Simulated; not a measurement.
# Rb2GeF6: one candidate structure, part 3 of 4

Aim: relax Rb2GeF6 from this start, structure listed in a database for this formula (Fm-3m, No. 225), and see where it ends.

DFT PBE, scalar-relativistic, plane waves, PAW. Earlier steps stand in the parts before.

**4. The relaxation (candidate A)**

File input.yaml:

```yaml
crystal:
  lattice:
    - [0.0, 4.358496584, 4.358496584]
    - [4.358496584, 0.0, 4.358496584]
    - [4.358496584, 4.358496584, 0.0]
  atoms:
    - { symbol: Rb, position: [0.75, 0.75, 0.75] }
    - { symbol: Rb, position: [0.25, 0.25, 0.25] }
    - { symbol: Ge, position: [0.0, 0.0, 0.0] }
    - { symbol: F, position: [0.7896403548, 0.7896403548, 0.2103596452] }
    - { symbol: F, position: [0.7896403548, 0.2103596452, 0.7896403548] }
    - { symbol: F, position: [0.2103596452, 0.7896403548, 0.2103596452] }
    - { symbol: F, position: [0.2103596452, 0.2103596452, 0.7896403548] }
    - { symbol: F, position: [0.2103596452, 0.7896403548, 0.7896403548] }
    - { symbol: F, position: [0.7896403548, 0.2103596452, 0.2103596452] }
basis:
  ecutwfc: 420
kpoints:
  mp_grid: { grid: [6, 6, 6] }
hamiltonian:
  xc: pbe
scf:
  occupations: { method: gaussian, width: 0.02 }
output:
  forces: true
  stress: true
  eigenvalues: true
relax:
  adjacent_minimum: "off"
  f_tol: 0.01
  max_steps: 80
  cell: { stress_tol: 0.05 }
```

Run with:

```sh
$ dft run input.yaml --threads 1 --pin off --max-ram 2560MiB --backend cpu --events-out ev --progress --plain --runs-dir out
```

What it wrote:

```text
Warning: RAYON_NUM_THREADS=1 ignored (pool sized by the plan → 1); use --threads N
Engine: dft, x86_64-unknown-linux-gnu
Pseudopotentials: kind: paw
Pseudopotential: Rb, paw, valence charge 9, recommended cutoff 420 eV (normal), Rb.paw
Pseudopotential: Ge, paw, valence charge 14, recommended cutoff 420 eV (normal), Ge.paw
Pseudopotential: F, paw, valence charge 7, recommended cutoff 420 eV (normal), F.paw
Functional definition: PBE
  parameter kappa = 0.804
  parameter beta = 0.06672455060314922
  exchange = pbe_x(kappa = kappa, mu = beta*pi^2/3)
  correlation = pbe_c(beta = beta)
Crystal: 9 atoms, lattice volume = 165.592 Å³
Basis set: ecut = 420 eV, 3287 PW (Γ), exchange–correlation on 90×90×90 points (8 copies of the dense FFT grid, shifted against one another)
Bands: 46, of which v1, the nominal top of the filled ones, is band 37 counted from 1 (36 counted from 0)
Symmetry: 48 space group operations
Space group: Fm-3m (ITA 225), of the structure as read, at distance tolerance 5.5e-5 Å
k-points: 16 of 216
Non-local potential: Rb, projectors of the file, l = 0: 3, l = 1: 2, l = 2: 2
Non-local potential: Ge, projectors of the file, l = 0: 2, l = 1: 2, l = 2: 3, l = 3: 1
Non-local potential: F, projectors of the file, l = 0: 2, l = 1: 2, l = 2: 1
PAW form: soft (Blöchl's): semilocal exchange-correlation on the pseudo side does not see the compensation charge
PAW one-centre angular grid: Rb, 110 points (default); XC on 64 Gauss nodes
PAW one-centre angular grid: Ge, 590 points (default); XC on 64 Gauss nodes
PAW one-centre angular grid: F, 110 points (default); XC on 64 Gauss nodes
Initial density: superposition of atomic densities (neutral atoms: chi_scale 0, normalization atom), corrected by the library's trained network
Initial wavefunctions: pseudopotential atomic-orbital guess
Functional: x = pbe(κ = 0.804, μ = 0.2195149727645171), c = pbe(β = 0.06672455060314922)
SCF iter   1: F=—  HF=-15687.995100 eV  |F-HF|=—  |Δ(HF+E_count)|=         —  Δρ=6.05e-4  dr2=2.85e-4  ethr=1.77e-3  ⟨swp⟩=7.6  Hψ=3168  notcnv=0  defer=1
preconditioner: auto → Resta (q_TF=auto, 2.386 Å⁻¹)  ε∞=2.6  [insulator: Δε(μ)=6.025 eV  Ē_g=19.606 eV  σ=0.020 eV  W_gap=1.00  n_scr=26 (ndim 8)  ℏωp=24.8 eV  f_vac=0.208  D(μ)=0.00/eV (n_scr^D=0)  ε∞_Penn≈2.6]
SCF iter   2: F=—  HF=-15687.997793 eV  |F-HF|=—  |Δ(HF+E_count)|=   2.69e-3  Δρ=3.76e-4  dr2=1.04e-4  ethr=3.86e-7  ⟨swp⟩=3.1  Hψ=2002  notcnv=0  defer=43
SCF iter   3: F=—  HF=-15687.997896 eV  |F-HF|=—  |Δ(HF+E_count)|=   1.03e-4  Δρ=1.90e-4  dr2=2.25e-5  ethr=1.41e-7  ⟨swp⟩=2.1  Hψ=978  notcnv=0  defer=43
SCF iter   4: F=—  HF=-15687.998061 eV  |F-HF|=—  |Δ(HF+E_count)|=   1.65e-4  Δρ=3.98e-5  dr2=2.67e-6  ethr=3.04e-8  ⟨swp⟩=2.0  Hψ=1196  notcnv=0  defer=43
SCF iter   5: F=—  HF=-15687.998060 eV  |F-HF|=—  |Δ(HF+E_count)|=   8.78e-7  Δρ=2.35e-5  dr2=9.52e-7  ethr=3.61e-9  ⟨swp⟩=2.0  Hψ=900  notcnv=0  defer=43
SCF iter   6: F=-15687.998059 eV  HF=-15687.998059 eV  |F-HF|=9.01e-8  |Δ(HF+E_count)|=   2.50e-7  Δρ=8.42e-6  dr2=8.63e-8  ethr=1.35e-10  ⟨swp⟩=9.3  Hψ=3967  notcnv=0
SCF 1 converged in 6 iterations: F = -15687.998059 eV  dr2 = 8.63e-8
relax step   1: F+E_penalty+E_count = -15687.99805932 eV  Δ(F+E_penalty+E_count) = +0.000e0 eV  max|allowed force component| = 7.342e-5 eV/Å  Δτ_max = 0.0000 Å  P = +0.285 GPa  Ω = 165.592 Å³  (6 SCF iters, dr2 threshold 1.00e-7 eV, accepted)
Crystal: 9 atoms, lattice volume = 168.394 Å³
Initial density: handed on by an earlier stage of this run
Initial wavefunctions: those handed on with the density
iter 1 solved again at ethr=5.68e-6 eV; its pass at ethr=3.10e-3 eV (dr2=4.20e-3 eV) is discarded
SCF iter   1: F=—  HF=-15687.993086 eV  |F-HF|=—  |Δ(HF+E_count)|=         —  Δρ=2.44e-3  dr2=4.22e-3  ethr=5.68e-6  ⟨swp⟩=2.8  Hψ=3076  notcnv=0
preconditioner: auto → Resta (q_TF=auto, 2.379 Å⁻¹)  ε∞=2.6  [insulator: Δε(μ)=6.027 eV  Ē_g=19.544 eV  σ=0.020 eV  W_gap=1.00  n_scr=50 (ndim 8)  ℏωp=24.6 eV  f_vac=0.216  D(μ)=0.00/eV (n_scr^D=0)  ε∞_Penn≈2.6]
SCF iter   2: F=—  HF=-15687.992094 eV  |F-HF|=—  |Δ(HF+E_count)|=   9.92e-4  Δρ=1.17e-3  dr2=7.13e-4  ethr=5.68e-6  ⟨swp⟩=2.0  Hψ=1143  notcnv=0
SCF iter   3: F=—  HF=-15687.991951 eV  |F-HF|=—  |Δ(HF+E_count)|=   1.43e-4  Δρ=5.15e-4  dr2=2.01e-4  ethr=9.64e-7  ⟨swp⟩=2.0  Hψ=1328  notcnv=0
SCF iter   4: F=—  HF=-15687.992004 eV  |F-HF|=—  |Δ(HF+E_count)|=   5.30e-5  Δρ=6.39e-5  dr2=9.27e-6  ethr=2.72e-7  ⟨swp⟩=2.2  Hψ=1044  notcnv=0
SCF iter   5: F=—  HF=-15687.992002 eV  |F-HF|=—  |Δ(HF+E_count)|=   1.99e-6  Δρ=1.33e-5  dr2=3.39e-7  ethr=1.25e-8  ⟨swp⟩=2.8  Hψ=1310  notcnv=0
SCF iter   6: F=-15687.992002 eV  HF=-15687.992002 eV  |F-HF|=6.72e-8  |Δ(HF+E_count)|=   5.29e-8  Δρ=4.99e-6  dr2=3.14e-8  ethr=2.75e-10  ⟨swp⟩=7.8  Hψ=3389  notcnv=0
SCF 2 converged in 6 iterations: F = -15687.992002 eV  dr2 = 3.14e-8
relax step   2: F+E_penalty+E_count = -15687.99200175 eV  Δ(F+E_penalty+E_count) = +6.058e-3 eV  max|allowed force component| = 1.371e-2 eV/Å  Δτ_max = 0.0102 Å  P = -0.047 GPa  Ω = 168.394 Å³  energy of the carried Pulay correction = -7.697e-3 eV  (6 SCF iters, dr2 threshold 2.04e-7 eV, accepted)
Crystal: 9 atoms, lattice volume = 167.692 Å³
iter 1 solved again at ethr=3.66e-7 eV; its pass at ethr=3.10e-3 eV (dr2=2.71e-4 eV) is discarded
SCF iter   1: F=—  HF=-15687.994090 eV  |F-HF|=—  |Δ(HF+E_count)|=         —  Δρ=6.61e-4  dr2=2.89e-4  ethr=3.66e-7  ⟨swp⟩=2.7  Hψ=2875  notcnv=0
preconditioner: auto → Resta (q_TF=auto, 2.381 Å⁻¹)  ε∞=2.6  [insulator: Δε(μ)=5.999 eV  Ē_g=19.557 eV  σ=0.020 eV  W_gap=1.00  n_scr=26 (ndim 8)  ℏωp=24.7 eV  f_vac=0.214  D(μ)=0.00/eV (n_scr^D=0)  ε∞_Penn≈2.6]
SCF iter   2: F=—  HF=-15687.994038 eV  |F-HF|=—  |Δ(HF+E_count)|=   5.25e-5  Δρ=3.14e-4  dr2=4.63e-5  ethr=3.66e-7  ⟨swp⟩=2.0  Hψ=1008  notcnv=0
SCF iter   3: F=—  HF=-15687.994009 eV  |F-HF|=—  |Δ(HF+E_count)|=   2.81e-5  Δρ=1.44e-4  dr2=1.37e-5  ethr=6.26e-8  ⟨swp⟩=2.0  Hψ=1328  notcnv=0
SCF iter   4: F=—  HF=-15687.994007 eV  |F-HF|=—  |Δ(HF+E_count)|=   2.26e-6  Δρ=1.63e-5  dr2=5.80e-7  ethr=1.85e-8  ⟨swp⟩=2.2  Hψ=1081  notcnv=0
SCF iter   5: F=—  HF=-15687.994141 eV  |F-HF|=—  |Δ(HF+E_count)|=   1.34e-4  Δρ=5.03e-6  dr2=3.95e-8  ethr=7.84e-10  ⟨swp⟩=2.0  Hψ=1176  notcnv=0
SCF iter   6: F=-15687.994141 eV  HF=-15687.994141 eV  |F-HF|=5.10e-9  |Δ(HF+E_count)|=   2.86e-8  Δρ=2.04e-6  dr2=6.52e-9  ethr=1.59e-11  ⟨swp⟩=7.2  Hψ=3356  notcnv=0
SCF 3 converged in 6 iterations: F = -15687.994141 eV  dr2 = 6.52e-9
relax step   3: F+E_penalty+E_count = -15687.99414083 eV  Δ(F+E_penalty+E_count) = -2.139e-3 eV  max|allowed force component| = 5.109e-3 eV/Å  Δτ_max = 0.0028 Å  P = +0.018 GPa  Ω = 167.692 Å³  energy of the carried Pulay correction = -5.781e-3 eV  (6 SCF iters, dr2 threshold 1.17e-8 eV, accepted)
Initial wavefunctions: pseudopotential atomic-orbital guess (no wavefunctions were taken with the density)
iter 1 solved again at ethr=1.33e-7 eV; its pass at ethr=3.10e-3 eV (dr2=9.84e-5 eV) is discarded
SCF iter   1: F=—  HF=-15687.995820 eV  |F-HF|=—  |Δ(HF+E_count)|=         —  Δρ=3.00e-4  dr2=6.56e-6  ethr=1.33e-7  ⟨swp⟩=3.6  Hψ=5306  notcnv=0
preconditioner: auto → Resta (q_TF=auto, 2.381 Å⁻¹)  ε∞=2.6  [insulator: Δε(μ)=5.998 eV  Ē_g=19.555 eV  σ=0.020 eV  W_gap=1.00  n_scr=26 (ndim 8)  ℏωp=24.7 eV  f_vac=0.215  D(μ)=0.00/eV (n_scr^D=0)  ε∞_Penn≈2.6]
SCF iter   2: F=—  HF=-15687.999286 eV  |F-HF|=—  |Δ(HF+E_count)|=   3.47e-3  Δρ=1.47e-4  dr2=1.59e-6  ethr=8.87e-9  ⟨swp⟩=2.9  Hψ=1507  notcnv=0
SCF iter   3: F=—  HF=-15688.000614 eV  |F-HF|=—  |Δ(HF+E_count)|=   1.33e-3  Δρ=4.12e-5  dr2=2.25e-7  ethr=2.16e-9  ⟨swp⟩=3.0  Hψ=1518  notcnv=0
SCF iter   4: F=—  HF=-15688.000737 eV  |F-HF|=—  |Δ(HF+E_count)|=   1.23e-4  Δρ=3.55e-6  dr2=1.71e-8  ethr=3.04e-10  ⟨swp⟩=2.8  Hψ=1254  notcnv=0
SCF iter   5: F=—  HF=-15688.000737 eV  |F-HF|=—  |Δ(HF+E_count)|=   4.32e-7  Δρ=7.81e-7  dr2=2.51e-9  ethr=2.32e-11  ⟨swp⟩=2.1  Hψ=994  notcnv=0
SCF iter   6: F=—  HF=-15688.000737 eV  |F-HF|=—  |Δ(HF+E_count)|=   3.65e-9  Δρ=2.09e-7  dr2=1.64e-10  ethr=3.39e-12  ⟨swp⟩=2.1  Hψ=1117  notcnv=0
SCF iter   7: F=-15688.000737 eV  HF=-15688.000737 eV  |F-HF|=2.18e-11  |Δ(HF+E_count)|=  4.91e-11  Δρ=7.93e-8  dr2=7.37e-12  ethr=1.00e-12  ⟨swp⟩=5.8  Hψ=2901  notcnv=0
SCF 4 converged in 7 iterations: F = -15688.000737 eV  dr2 = 7.37e-12
relax step   4: F+E_penalty+E_count = -15688.00073701 eV  Δ(F+E_penalty+E_count) = -6.596e-3 eV  max|allowed force component| = 5.288e-3 eV/Å  Δτ_max = 0.0000 Å  P = +0.096 GPa  Ω = 167.692 Å³  stress off target by 9.60e-2 GPa  SCF on the basis re-selected at this cell (its energy is not comparable with the rows above)  (7 SCF iters)
basis re-selected at this cell: Δ(F+E_penalty+E_count) = -6.596e-3 eV, ΔP = +0.078 GPa vs the last step (what re-selecting the basis moved, of the pressure what is left beyond the Pulay correction that the steps carried, after the strain that the cell walked since its last selection, with what the two solves' SCF thresholds leave and, on support functions, any second-order correction that the steps lacked; it is no measure of the basis error at this ecutwfc). This SCF's stress stands 9.60e-2 GPa from its target on what of the cell is left free (relax.cell.stress_tol is 5.00e-2 GPa) and its largest allowed force component is 5.29e-3 eV/Å (relax.f_tol is 1.00e-2 eV/Å): not within both, so this SCF does not close the relaxation
Crystal: 9 atoms, lattice volume = 168.258 Å³
iter 1 solved again at ethr=1.77e-7 eV; its pass at ethr=3.10e-3 eV (dr2=1.31e-4 eV) is discarded
SCF iter   1: F=—  HF=-15687.999291 eV  |F-HF|=—  |Δ(HF+E_count)|=         —  Δρ=4.03e-4  dr2=1.33e-4  ethr=1.77e-7  ⟨swp⟩=2.0  Hψ=2862  notcnv=0
preconditioner: auto → Resta (q_TF=auto, 2.379 Å⁻¹)  ε∞=2.6  [insulator: Δε(μ)=6.001 eV  Ē_g=19.544 eV  σ=0.020 eV  W_gap=1.00  n_scr=50 (ndim 8)  ℏωp=24.6 eV  f_vac=0.215  D(μ)=0.00/eV (n_scr^D=0)  ε∞_Penn≈2.6]
SCF iter   2: F=—  HF=-15687.999260 eV  |F-HF|=—  |Δ(HF+E_count)|=   3.09e-5  Δρ=1.98e-4  dr2=2.43e-5  ethr=1.77e-7  ⟨swp⟩=2.0  Hψ=1234  notcnv=0
SCF iter   3: F=—  HF=-15687.999232 eV  |F-HF|=—  |Δ(HF+E_count)|=   2.78e-5  Δρ=8.37e-5  dr2=6.91e-6  ethr=3.29e-8  ⟨swp⟩=2.0  Hψ=1328  notcnv=0
SCF iter   4: F=—  HF=-15687.999355 eV  |F-HF|=—  |Δ(HF+E_count)|=   1.23e-4  Δρ=1.30e-5  dr2=3.33e-7  ethr=9.33e-9  ⟨swp⟩=2.1  Hψ=1030  notcnv=0
SCF iter   5: F=-15687.999355 eV  HF=-15687.999355 eV  |F-HF|=1.09e-8  |Δ(HF+E_count)|=   4.52e-8  Δρ=2.99e-6  dr2=1.34e-8  ethr=3.11e-11  ⟨swp⟩=5.6  Hψ=3945  notcnv=0
SCF 5 converged in 5 iterations: F = -15687.999355 eV  dr2 = 1.34e-8
relax step   5: F+E_penalty+E_count = -15687.99935474 eV  Δ(F+E_penalty+E_count) = +1.382e-3 eV  max|allowed force component| = 1.021e-3 eV/Å  Δτ_max = 0.0016 Å  P = +0.013 GPa  Ω = 168.258 Å³  energy of the carried Pulay correction = -1.553e-3 eV  (5 SCF iters, dr2 threshold 2.30e-8 eV, accepted)
iter 1 solved again at ethr=1.34e-7 eV; its pass at ethr=3.10e-3 eV (dr2=9.88e-5 eV) is discarded
SCF iter   1: F=—  HF=-15687.999681 eV  |F-HF|=—  |Δ(HF+E_count)|=         —  Δρ=1.10e-4  dr2=6.02e-7  ethr=1.34e-7  ⟨swp⟩=3.7  Hψ=5331  notcnv=0
preconditioner: auto → Resta (q_TF=auto, 2.379 Å⁻¹)  ε∞=2.6  [insulator: Δε(μ)=5.995 eV  Ē_g=19.543 eV  σ=0.020 eV  W_gap=1.00  n_scr=50 (ndim 8)  ℏωp=24.6 eV  f_vac=0.215  D(μ)=0.00/eV (n_scr^D=0)  ε∞_Penn≈2.6]
SCF iter   2: F=—  HF=-15688.000436 eV  |F-HF|=—  |Δ(HF+E_count)|=   7.56e-4  Δρ=5.48e-5  dr2=1.46e-7  ethr=8.13e-10  ⟨swp⟩=2.9  Hψ=1483  notcnv=0
SCF iter   3: F=—  HF=-15688.000654 eV  |F-HF|=—  |Δ(HF+E_count)|=   2.18e-4  Δρ=1.08e-5  dr2=2.27e-8  ethr=1.98e-10  ⟨swp⟩=3.0  Hψ=1474  notcnv=0
SCF iter   4: F=—  HF=-15688.000662 eV  |F-HF|=—  |Δ(HF+E_count)|=   7.87e-6  Δρ=4.94e-7  dr2=1.74e-10  ethr=3.07e-11  ⟨swp⟩=2.1  Hψ=1206  notcnv=0
SCF iter   5: F=-15688.000662 eV  HF=-15688.000662 eV  |F-HF|=5.78e-10  |Δ(HF+E_count)|=   7.33e-9  Δρ=1.87e-7  dr2=4.79e-11  ethr=1.00e-12  ⟨swp⟩=6.6  Hψ=3063  notcnv=0
SCF 6 converged in 5 iterations: F = -15688.000662 eV  dr2 = 4.79e-11
relax step   6: F+E_penalty+E_count = -15688.00066191 eV  Δ(F+E_penalty+E_count) = -1.307e-3 eV  max|allowed force component| = 9.672e-4 eV/Å  Δτ_max = 0.0000 Å  P = +0.022 GPa  Ω = 168.258 Å³  stress off target by 2.19e-2 GPa  SCF on the basis re-selected at this cell (its energy is not comparable with the rows above)  (5 SCF iters)
basis re-selected at this cell: Δ(F+E_penalty+E_count) = -1.307e-3 eV, ΔP = +0.009 GPa vs the last step (what re-selecting the basis moved, of the pressure what is left beyond the Pulay correction that the steps carried, after the strain that the cell walked since its last selection, with what the two solves' SCF thresholds leave and, on support functions, any second-order correction that the steps lacked; it is no measure of the basis error at this ecutwfc). This SCF's stress stands 2.19e-2 GPa from its target on what of the cell is left free (relax.cell.stress_tol is 5.00e-2 GPa) and its largest allowed force component is 9.67e-4 eV/Å (relax.f_tol is 1.00e-2 eV/Å): within both
SCF converged after 5 iterations
Free energy (F): -15688.000662 eV
Harris-Foulkes:  -15688.000662 eV  (|F-HF|=5.78e-10)
Internal energy: -15688.000662 eV  (E = F + TS)
E sigma→0 (E₀):  -15688.000662 eV
Fermi energy:    3.175381 eV
--- Per-component energies (eV) ---
  E_band       = -663.446074
  E_kinetic    = 1736.924722
  E_local      = -9225.491886  (includes V_loc(G=0)·N_el)
  E_nonlocal   = 1212.525470
  E_hartree    = 3680.768110
  E_xc         = -815.629712
  E_vxc        = -952.603164  (∫ρ·V_xc dr)
  E_paw        = -8466.865817  (= ΣΔE_a)
  E_vpaw       = -796.349590  (= ΣTr[D̂ρ^β])
  E_aug_tail   = 0.012293  (compensation charges beyond the density's cutoff)
  E_ewald      = -3810.243841
  E_smearing   = -0.000000  (= −TS)
  E_closure    = 0.000000  (closes the sum)
  Σ components = -15688.000662   (vs F -15688.000662, Δ=0.00e0)
--- Forces (eV/Å), atoms counted from 1 ---
  atom   1  Rb     0.00000000     0.00000000    -0.00000000
  atom   2  Rb    -0.00000000    -0.00000000     0.00000000
  atom   3  Ge     0.00000000    -0.00000000    -0.00000000
  atom   4  F     -0.00000000    -0.00000000     0.00096719
  atom   5  F      0.00000000     0.00096719     0.00000000
  atom   6  F     -0.00000000    -0.00096719    -0.00000000
  atom   7  F      0.00000000    -0.00000000    -0.00096719
  atom   8  F      0.00096719    -0.00000000    -0.00000000
  atom   9  F     -0.00096719     0.00000000     0.00000000
  max |Σ_I F_I| component: 5.49e-18 eV/Å
--- Stress (GPa, compression-positive) ---
        0.021924       0.000000      -0.000000
       -0.000000       0.021924       0.000000
       -0.000000      -0.000000       0.021924
  P = ⅓ Tr σ = 0.0219 GPa (0.219 kbar)
--- Band table (eV; the first three rows and the last of 16) ---
  k-point 0: bands = ["-22.3146", "-22.3146", "-22.1578", "-22.0909", "-21.6541", "-21.6541", "-21.6541", "-20.6205", "-19.7754", "-19.7754", "-19.7754", "-18.7225", "-18.7225", "-6.3903", "-6.3903", "-6.3903", "-6.2089", "-6.2089", "-6.2089", "-5.8622", "-2.8963", "-2.8963", "-2.8963", "-1.3278", "-1.3278", "-1.3278", "-0.7207", "-0.7207", "-0.4458", "-0.4458", "-0.4458", "-0.3536", "-0.3536", "-0.3536", "0.1773", "0.1773", "0.1773", "6.1734", "9.5029", "10.0923", "10.0923", "10.2902", "10.2902", "10.2902", "12.7038", "12.7038"]
  k-point 1: bands = ["-22.3148", "-22.3148", "-22.1503", "-22.0930", "-21.6541", "-21.6541", "-21.6540", "-20.6269", "-19.7781", "-19.7740", "-19.7740", "-18.7244", "-18.7244", "-6.3700", "-6.3700", "-6.3497", "-6.2116", "-6.2116", "-6.1980", "-5.8352", "-2.9352", "-2.8815", "-2.8815", "-1.3854", "-1.3375", "-1.3375", "-0.7431", "-0.7431", "-0.4680", "-0.4680", "-0.4433", "-0.4342", "-0.3632", "-0.3632", "0.1569", "0.1569", "0.1639", "6.4026", "9.4683", "10.2539", "10.2539", "10.3486", "10.4872", "10.4872", "12.5229", "12.6406"]
  k-point 2: bands = ["-22.3151", "-22.3151", "-22.1325", "-22.1001", "-21.6541", "-21.6541", "-21.6537", "-20.6399", "-19.7835", "-19.7711", "-19.7711", "-18.7282", "-18.7282", "-6.3200", "-6.3200", "-6.2603", "-6.2262", "-6.2262", "-6.1791", "-5.7817", "-3.0137", "-2.8502", "-2.8502", "-1.5052", "-1.3581", "-1.3581", "-0.7914", "-0.7914", "-0.6127", "-0.5113", "-0.5113", "-0.4090", "-0.3824", "-0.3824", "0.1192", "0.1192", "0.1359", "6.9262", "9.3009", "10.4938", "10.6817", "10.6817", "10.9728", "10.9728", "12.1760", "12.3112"]
  k-point 15: bands = ["-22.3163", "-22.3148", "-22.1141", "-22.1054", "-21.6541", "-21.6539", "-21.6535", "-20.6557", "-19.7799", "-19.7762", "-19.7692", "-18.7409", "-18.7246", "-6.3057", "-6.2848", "-6.2739", "-6.1917", "-6.1394", "-6.1091", "-5.7274", "-2.9316", "-2.9116", "-2.8835", "-1.6093", "-1.4653", "-1.3702", "-0.9392", "-0.7713", "-0.6378", "-0.5320", "-0.5016", "-0.4924", "-0.4625", "-0.4434", "0.0328", "0.0703", "0.1368", "7.5054", "9.7548", "10.0503", "10.3998", "10.9947", "11.5632", "11.7277", "12.2550", "12.5235"]
--- Relaxed structure (4 steps of the walk, 4 accepted, 2 SCFs on fresh bases) ---
  F+E_penalty+E_count = -15688.00066191 eV   max|allowed force component| = 9.672e-4 eV/Å   (the final SCF, on the basis selected at the relaxed cell)
  cell:  # Å, volume = 168.2583 Å³
    - [-1.4649194624023855e-34, 4.381762403842245, 4.381762403842245]
    - [4.381762403842245, 1.7196880640471651e-34, 4.381762403842245]
    - [4.381762403842245, 4.381762403842245, -2.4203017156254052e-34]
  atoms:
    - { symbol: Rb, position: [0.7499999999999999, 0.7499999999999999, 0.7499999999999999] }
    - { symbol: Rb, position: [0.25, 0.25, 0.25] }
    - { symbol: Ge, position: [9.95023996545598e-20, 1.1055822183840001e-20, -5.527911091919989e-20] }
    - { symbol: F, position: [0.790680067070298, 0.790680067070298, 0.20931993292970197] }
    - { symbol: F, position: [0.790680067070298, 0.20931993292970197, 0.790680067070298] }
    - { symbol: F, position: [0.20931993292970202, 0.790680067070298, 0.20931993292970197] }
    - { symbol: F, position: [0.20931993292970202, 0.20931993292970202, 0.790680067070298] }
    - { symbol: F, position: [0.20931993292970197, 0.790680067070298, 0.790680067070298] }
    - { symbol: F, position: [0.790680067070298, 0.20931993292970202, 0.20931993292970197] }
```

It took 23 s on 1 thread of Intel Xeon 6975P-C (Granite Rapids), shared host; peak memory 0.54 GiB.

The steps of the relaxation:

```
step  energy from step 1 (eV/cell)  largest force component (eV/Å)  pressure (GPa)  volume (Å³)
   1                        0.0000                          0.0001            0.29       165.59
   2                        0.0061                          0.0137           -0.05       168.39
   3                        0.0039                          0.0051            0.02       167.69
   4                       -0.0027                          0.0053            0.10       167.69
   5                       -0.0013                          0.0010            0.01       168.26
   6                       -0.0026                          0.0010            0.02       168.26
```

Step 1 is the start. Steps 4, 6 each repeat the geometry before them on a plane-wave basis chosen anew, so the energy can jump there without any move. The walk judges its steps with a correction for the finite basis (Pulay term) that this column leaves out, so accepted steps can climb here and lower ones be refused.

Lengths and angles in the start's conventional setting:

|  | before | after | change |
| --- | --- | --- | --- |
| a (Å) | 8.717 | 8.764 | +0.5 % |
| b (Å) | 8.717 | 8.764 | +0.5 % |
| c (Å) | 8.717 | 8.764 | +0.5 % |
| volume (Å³/atom) | 18.40 | 18.70 | +1.6 % |
| shortest distance (Å) | 1.834 | 1.834 | 0.0 % |
| space group (0.01 Å) | Fm-3m | Fm-3m | same |

Forces and stress were held to the start's 48 operations: a distortion of lower symmetry was not tested.

(Continued in part 4 of 4.)
